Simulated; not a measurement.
**CH₉AlNPSi: single points with varied inputs**

Aim: run CH₉AlNPSi under a spread of inputs, and see what each costs and gives.

Computed with an electronic-structure code, Gaussian basis. Level: the settings change from run to run.

## Step 1: The relaxed structure

The geometry comes from an earlier relaxation with PBE0-D4 in a triple-zeta def2 set; it is a stationary point, not always the lowest conformer.

SMILES `C[SiH2]N[PH][AlH2]`, 14 atoms, charge 0, spin multiplicity 1.

Atoms are counted from 1 here; the program's logs count them from 0.

Bond lengths: C1–Si2 1.862 Å, C1–H6 1.093 Å, C1–H7 1.092 Å, C1–H8 1.093 Å, Si2–N3 1.735 Å, Si2–H9 1.489 Å, Si2–H10 1.491 Å, N3–P4 1.710 Å, N3–H11 1.007 Å, P4–Al5 2.318 Å, P4–H12 1.427 Å, Al5–H13 1.588 Å, Al5–H14 1.587 Å. Angles: Si2–C1–H6 110.5°, Si2–C1–H7 111.0°, Si2–C1–H8 110.4°, H6–C1–H7 108.5°, H6–C1–H8 107.9°, H7–C1–H8 108.3°, C1–Si2–N3 111.7°, C1–Si2–H9 111.4°, C1–Si2–H10 108.7°, N3–Si2–H9 105.3°, N3–Si2–H10 111.2°, H9–Si2–H10 108.6°, Si2–N3–P4 122.0°, Si2–N3–H11 118.1°, P4–N3–H11 119.4°, N3–P4–Al5 107.2°, N3–P4–H12 104.7°, Al5–P4–H12 97.4° and more.

## Step 2: CCSD(T)/cc-pVDZ

Set apart from the defaults: multiplicity 3, high accuracy, the search for lower states set to full.

Contents of in.yaml:

```yaml
crystal:
  periodic: [false, false, false]
  atoms:
    - {symbol: C, position_ang: [-2.013588, 0.163483, 1.225394]}
    - {symbol: Si, position_ang: [-1.035376, 1.348184, 0.173556]}
    - {symbol: N, position_ang: [0.484577, 0.667776, -0.312869]}
    - {symbol: P, position_ang: [0.579580, -0.775840, -1.223876]}
    - {symbol: Al, position_ang: [2.544046, -1.843550, -0.612614]}
    - {symbol: H, position_ang: [-2.977871, 0.600020, 1.498974]}
    - {symbol: H, position_ang: [-1.472858, -0.084583, 2.141448]}
    - {symbol: H, position_ang: [-2.206351, -0.762820, 0.678577]}
    - {symbol: H, position_ang: [-0.688751, 2.584396, 0.928433]}
    - {symbol: H, position_ang: [-1.858006, 1.728742, -1.010042]}
    - {symbol: H, position_ang: [1.319770, 1.206108, -0.149904]}
    - {symbol: H, position_ang: [0.994731, -0.356635, -2.523620]}
    - {symbol: H, position_ang: [3.222492, -1.522632, 0.787214]}
    - {symbol: H, position_ang: [3.094804, -2.981850, -1.571771]}
basis:
  gaussian: {orbitals: cc-pVDZ}
magnetization: {spin_polarized: true, initial_magnetization: 2}
hamiltonian: {xc: {name: HF}}
correlation: {method: ccsd_t}
accuracy: high
scf: {lower_state_search: full}
```

Launch:

```bash
> dft run in.yaml --threads 4 --pin off --events-out ev --progress --plain --max-ram 10444MiB
```

Log (excerpt; [...] marks lines left out):

```text
Functional definition: HF
  name "HF"
  cite "Fock, Z. Phys. 61, 126 (1930) doi:10.1007/BF01340294"
  parent pbe
[...]
3086 factors; integrals over basis functions are off by at most 4.1e-9 eV
[...]
mean field -26369.23283849 eV, -969.0514331067 hartree, gradient 3.4e-8 eV, S^2 2.021205; 7 other end points of the search recorded, 0 dependent functions left out
17 core orbitals not correlated: weight in the atoms' cores, before any rotation towards them, 1.000 or more for the frozen orbitals, at most 0.000 for the correlated occupied ones
reference -26369.23283849 eV, -969.0514331067 hartree; 16, 14 occupied and 94, 96 virtual orbitals, 3086 factors
second order -15.90848876 eV of doubles, -0.00000000 eV of singles
cycle   1  -17.32450813 eV  change    -1.4e0 eV  update   1.1e-1
[...]
cycle  34  -18.07179090 eV  change  -9.2e-10 eV  update   1.8e-9
perturbative correction -0.52520899 eV, -0.0193010745 hartree
Total energy: -26387.82983839 eV, -969.7348602472 hartree
```

It took 2.3 min on 4 threads of Arm Neoverse V1, shared host; peak memory 2.9 GiB.

⟨S²⟩ 2.021, T1 0.022.

## Step 3: wB97X/cc-pVTZ

Options: finite nuclei.

in.yaml: that of step 2 with these lines changed.

```diff
@@ -18,7 +18,3 @@
 basis:
-  gaussian: {orbitals: cc-pVDZ}
-magnetization: {spin_polarized: true, initial_magnetization: 2}
-hamiltonian: {xc: {name: HF}}
-correlation: {method: ccsd_t}
-accuracy: high
-scf: {lower_state_search: full}
+  gaussian: {orbitals: cc-pVTZ, nuclear_model: gaussian}
+hamiltonian: {xc: {name: wB97X}}
```

Same command.

Log (excerpt; [...] marks lines left out):

```text
Functional definition: wB97X
  name "wB97X"
  cite "Chai & Head-Gordon, J. Chem. Phys. 128, 084106 (2008) doi:10.1063/1.2834918"
  cite "Becke, J. Chem. Phys. 107, 8554 (1997) doi:10.1063/1.475007"
[...]
  # The coefficients of nought are those of the uniform gas.
[...]
      + exact_x_lr(omega)
[...]
      + integral(e_c_pw_opposite_spin*poly(b97_u_opposite, 1, cos1, cos2, cos3, cos4))
1701 factors; their error is unknown
415 factors; integrals over basis functions are off by at most 1.5e-5 eV
[...]
mean field -26438.56554677 eV, -971.5993631405 hartree, gradient 3.9e-5 eV, S^2 0.000000; 0 other end points of the search recorded, 0 dependent functions left out
reference -26438.56549773 eV, -971.5993613381 hartree; 32, 32 occupied and 256, 256 virtual orbitals, 1701 factors
Total energy: -26438.56549773 eV, -971.5993613381 hartree
```

Run time: 11 s. Hardware: 4 threads of Arm Neoverse V1, shared host; peak memory 0.9 GiB.

## Step 4: SPW92/6-31G*

This run has a point charge of 1.00 e beside it, the search for lower states set to light.

in.yaml: that of step 3 with these lines changed.

```diff
@@ -18,3 +18,5 @@
 basis:
-  gaussian: {orbitals: cc-pVTZ, nuclear_model: gaussian}
-hamiltonian: {xc: {name: wB97X}}
+  gaussian: {orbitals: "6-31G*", point_charges: [{charge: 1.00, position_ang: [7.336, 0.782, 0.683]}]}
+hamiltonian: {xc: {name: SPW92}}
+scf: {lower_state_search: light}
+output: {forces: true}
```

Launched as before.

Log (excerpt; [...] marks lines left out):

```text
Functional definition: SPW92
  name "SPW92"
  cite "Dirac, Proc. Camb. Phil. Soc. 26, 376 (1930) doi:10.1017/S0305004100016108"
  cite "Slater, Phys. Rev. 81, 385 (1951) doi:10.1103/PhysRev.81.385"
  cite "Perdew & Wang, Phys. Rev. B 45, 13244 (1992) doi:10.1103/PhysRevB.45.13244"
[...]
1371 factors; their error is unknown
[...]
mean field -26317.13846545 eV, -967.1370002081 hartree, gradient 3.9e-5 eV, S^2 0.000000; 0 other end points of the search recorded, 0 dependent functions left out
[...]
reference -26317.13851659 eV, -967.1370020874 hartree; 32, 32 occupied and 73, 73 virtual orbitals, 1371 factors
Total energy: -26317.13851659 eV, -967.1370020874 hartree
Atom 0 at    -2.013588     0.163483     1.225394 Å, force     0.312197     0.304529    -0.241213 eV/Å
Atom 1 at    -1.035376     1.348184     0.173556 Å, force    -0.507121    -0.224121     0.201255 eV/Å
[...]
Atom 4 at     2.544046    -1.843550    -0.612614 Å, force    -0.598518     0.093500    -0.287067 eV/Å
Atom 5 at    -2.977871     0.600020     1.498974 Å, force    -0.357808     0.153977     0.089567 eV/Å
Atom 6 at    -1.472858    -0.084583     2.141448 Å, force     0.188415    -0.095395     0.348308 eV/Å
Atom 7 at    -2.206351    -0.762820     0.678577 Å, force    -0.084490    -0.353354    -0.213938 eV/Å
Atom 8 at    -0.688751     2.584396     0.928433 Å, force     0.144781     0.210934     0.109272 eV/Å
Atom 9 at    -1.858006     1.728742    -1.010042 Å, force    -0.104876     0.085446    -0.217662 eV/Å
Atom 10 at     1.319770     1.206108    -0.149904 Å, force     0.483285     0.379621     0.108856 eV/Å
Atom 11 at     0.994731    -0.356635    -2.523620 Å, force     0.067299     0.046382    -0.402430 eV/Å
Atom 12 at     3.222492    -1.522632     0.787214 Å, force     0.260911     0.113243     0.287921 eV/Å
Atom 13 at     3.094804    -2.981850    -1.571771 Å, force     0.161350    -0.145310    -0.099426 eV/Å
Dipole moment:    -0.151648     0.135418     0.035662 e Å
```

Run time: 0.95 s. Hardware: 4 threads of Arm Neoverse V1, shared host.

Largest force 0.670 eV/Å, dipole 0.99 D.

## Step 5: BLYP/aug-pcseg-2

Set apart from the defaults: charge +1, multiplicity 2.

in.yaml: that of step 4 with these lines changed.

```diff
@@ -18,5 +18,6 @@
 basis:
-  gaussian: {orbitals: "6-31G*", point_charges: [{charge: 1.00, position_ang: [7.336, 0.782, 0.683]}]}
-hamiltonian: {xc: {name: SPW92}}
-scf: {lower_state_search: light}
+  gaussian: {orbitals: aug-pcseg-2}
+total_charge: 1
+magnetization: {spin_polarized: true, initial_magnetization: 1}
+hamiltonian: {xc: {name: BLYP}}
 output: {forces: true}
```

Same command.

Log (excerpt; [...] marks lines left out):

```text
Functional definition: BLYP
  name "BLYP"
  cite "Becke, Phys. Rev. A 38, 3098 (1988) doi:10.1103/PhysRevA.38.3098"
  cite "Lee, Yang & Parr, Phys. Rev. B 37, 785 (1988) doi:10.1103/PhysRevB.37.785"
[...]
1908 factors; their error is unknown
[...]
mean field -26430.54261478 eV, -971.3045258281 hartree, gradient 1.9e-5 eV, S^2 0.752842; 6 other end points of the search recorded, 0 dependent functions left out
[...]
reference -26430.54314081 eV, -971.3045451591 hartree; 32, 31 occupied and 417, 418 virtual orbitals, 1908 factors
Total energy: -26430.54314081 eV, -971.3045451591 hartree
Atom 0 at    -2.013588     0.163483     1.225394 Å, force    -0.029800    -0.447572     0.021648 eV/Å
Atom 1 at    -1.035376     1.348184     0.173556 Å, force    -1.408904     1.302720     1.191667 eV/Å
Atom 2 at     0.484577     0.667776    -0.312869 Å, force     0.492625    -0.960092    -0.466602 eV/Å
[...]
Atom 4 at     2.544046    -1.843550    -0.612614 Å, force     1.397259    -1.227396     0.652770 eV/Å
Atom 5 at    -2.977871     0.600020     1.498974 Å, force    -0.079481     0.130803    -0.065904 eV/Å
Atom 6 at    -1.472858    -0.084583     2.141448 Å, force     0.097628     0.003144     0.114000 eV/Å
Atom 7 at    -2.206351    -0.762820     0.678577 Å, force    -0.147917    -0.164335     0.020470 eV/Å
Atom 8 at    -0.688751     2.584396     0.928433 Å, force     0.135753    -0.123552    -0.105366 eV/Å
Atom 9 at    -1.858006     1.728742    -1.010042 Å, force     0.199435    -0.147465    -0.217651 eV/Å
Atom 10 at     1.319770     1.206108    -0.149904 Å, force     0.442867     0.668475    -0.481372 eV/Å
Atom 11 at     0.994731    -0.356635    -2.523620 Å, force     0.485244     0.177575    -0.040171 eV/Å
Atom 12 at     3.222492    -1.522632     0.787214 Å, force    -0.296527     0.274697    -0.115342 eV/Å
Atom 13 at     3.094804    -2.981850    -1.571771 Å, force    -0.306998     0.221412    -0.196346 eV/Å
Dipole moment:     0.514819    -0.196409    -0.199788 e Å
```

It took 68 s on 4 threads of Arm Neoverse V1, shared host; peak memory 3.2 GiB.

Largest force 2.259 eV/Å, ⟨S²⟩ 0.753.

## Step 6: HF/def2-TZVP

Set apart from the defaults: atoms shaken by 0.03 Å.

Contents of in.yaml:

```yaml
crystal:
  periodic: [false, false, false]
  atoms:
    - {symbol: C, position_ang: [-2.046194, 0.166562, 1.270758]}
    - {symbol: Si, position_ang: [-1.023338, 1.364437, 0.176898]}
    - {symbol: N, position_ang: [0.545970, 0.658036, -0.308695]}
    - {symbol: P, position_ang: [0.618184, -0.770424, -1.181692]}
    - {symbol: Al, position_ang: [2.486059, -1.857994, -0.600400]}
    - {symbol: H, position_ang: [-2.972699, 0.633977, 1.451731]}
    - {symbol: H, position_ang: [-1.492754, -0.064386, 2.138212]}
    - {symbol: H, position_ang: [-2.171357, -0.754570, 0.668252]}
    - {symbol: H, position_ang: [-0.751597, 2.597397, 0.905791]}
    - {symbol: H, position_ang: [-1.861028, 1.753436, -1.025981]}
    - {symbol: H, position_ang: [1.308571, 1.182674, -0.118668]}
    - {symbol: H, position_ang: [1.035149, -0.335453, -2.507082]}
    - {symbol: H, position_ang: [3.207355, -1.554844, 0.791147]}
    - {symbol: H, position_ang: [3.140974, -2.998810, -1.622479]}
basis:
  gaussian: {orbitals: def2-TZVP}
hamiltonian: {xc: {name: HF}}
output: {forces: true}
```

The command is unchanged.

Log (excerpt; [...] marks lines left out):

```text
Functional definition: HF
  name "HF"
  cite "Fock, Z. Phys. 61, 126 (1930) doi:10.1007/BF01340294"
  parent pbe
[...]
1776 factors; their error is unknown
[...]
mean field -26374.08202243 eV, -969.2296373296 hartree, gradient 1.9e-5 eV, S^2 0.000000; 0 other end points of the search recorded, 0 dependent functions left out
[...]
reference -26374.08202243 eV, -969.2296373296 hartree; 32, 32 occupied and 195, 195 virtual orbitals, 1776 factors
Total energy: -26374.08202243 eV, -969.2296373296 hartree
Atom 0 at    -2.046194     0.166562     1.270758 Å, force     1.410795    -0.183560    -2.684298 eV/Å
Atom 1 at    -1.023338     1.364437     0.176898 Å, force     0.105662    -0.923609    -0.482604 eV/Å
Atom 2 at     0.545970     0.658036    -0.308695 Å, force    -3.992940    -0.360749     0.434277 eV/Å
Atom 3 at     0.618184    -0.770424    -1.181692 Å, force    -0.533572     0.460041    -1.648314 eV/Å
Atom 4 at     2.486059    -1.857994    -0.600400 Å, force     1.752718    -1.186297    -0.103292 eV/Å
Atom 5 at    -2.972699     0.633977     1.451731 Å, force    -1.078615     0.210434     0.508637 eV/Å
Atom 6 at    -1.492754    -0.064386     2.138212 Å, force     0.246153    -0.210019     1.095765 eV/Å
Atom 7 at    -2.171357    -0.754570     0.668252 Å, force    -0.211299     0.551916     0.600131 eV/Å
Atom 8 at    -0.751597     2.597397     0.905791 Å, force     0.280489     0.303296     0.191771 eV/Å
Atom 9 at    -1.861028     1.753436    -1.025981 Å, force     0.433193    -0.284382     0.450711 eV/Å
Atom 10 at     1.308571     1.182674    -0.118668 Å, force     2.480807     1.440973     0.447036 eV/Å
Atom 11 at     1.035149    -0.335453    -2.507082 Å, force    -0.259186    -0.416268     0.723342 eV/Å
Atom 12 at     3.207355    -1.554844     0.791147 Å, force    -0.137508    -0.078671    -0.158137 eV/Å
Atom 13 at     3.140974    -2.998810    -1.622479 Å, force    -0.496697     0.676895     0.624976 eV/Å
Dipole moment:     0.100911     0.174961     0.143475 e Å
```

Wall time 3.2 s (4 threads of Arm Neoverse V1, shared host); peak memory 0.72 GiB.

Largest force 4.033 eV/Å, dipole 1.19 D.

(Part 1 of 2 ends here.)
